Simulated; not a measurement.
The system is CuNiPd.

```
Pd Cu Ni
1.0
     2.65919    0.00000    0.00000
    -1.32959    2.30292    0.00000
     0.00000    0.00000    6.35282
Pd Cu Ni
1 1 1
Direct
  0.33333 0.66667 0.66499
  0.00000 0.00000 0.01273
  0.66667 0.33333 0.32227
```

The cell comes from a database or a generator and needn't be the stable form of this composition.

| Quantity | Value |
| --- | --- |
| Program | unnamed code |
| Task | single point |
| Functional | PBEsol |
| Potentials or basis | built-in PAW |
| Cutoff | 420 eV (not typed: the program's choice for these potentials) |
| k mesh | 11 × 11 × 4 |
| Occupations | fermi-dirac, width 0.05 eV |
| Spin | collinear spin, ferromagnetic start |
| Starting moments | [0.0, 0.6, 1.0] μB |

On this cell: pressure -9.5 GPa; largest force 0.196 eV/Å; net moment 0.65 μB per cell; site moments Pd +0.09; Cu +0.02; Ni +0.59 μB; band gap on the k mesh none (metal or under the smearing width).

The same run follows on a disturbed copy (atoms moved at random, drawn with an rms of 0.05 Å):

```xyz
3
Lattice="2.6592 0.0000 0.0000 -1.3296 2.3029 0.0000 0.0000 0.0000 6.3528" Properties=species:S:1:pos:R:3 pbc="T T T"
Pd    0.0031    1.5694    4.2260
Cu   -0.0163   -0.0125    0.0553
Ni    1.3525    0.7578    1.9987
```

What does the disturbed cell give?

The energy (extrapolated to zero smearing) moves by +5.0 meV/atom; pressure -9.4 GPa; largest force 0.477 eV/Å; net moment 0.64 μB per cell; site moments Pd +0.08; Cu +0.02; Ni +0.58 μB; band gap on the k mesh none (metal or under the smearing width).

Forces in eV/Å, atoms in the order of the input:
```
Pd  -0.007 -0.066 -0.315
Cu   0.068  0.038 -0.157
Ni  -0.061  0.028  0.472
```

Stress tensor (GPa, compression positive):
```
-9.25 -0.10 -0.10
-0.10 -9.27  0.00
-0.10  0.00 -9.55
```

Caveats: the PAW data sets come from PBE, with cores solved anew for the run's functional, which leaves a small shift of forces and pressure.

Of two timed runs behind this (PBEsol single point; inputs of 3 atoms), the shorter needed 18 s of wall time and the longer 62 s, on one thread of Intel Xeon at 2.3 GHz. Launch command: `dft run input.yaml --threads 1 --pin off --max-ram 3584MiB --backend cpu --events-out ev --progress --plain --runs-dir out`. The hosts were shared, so the times are rough. The program was a development build.
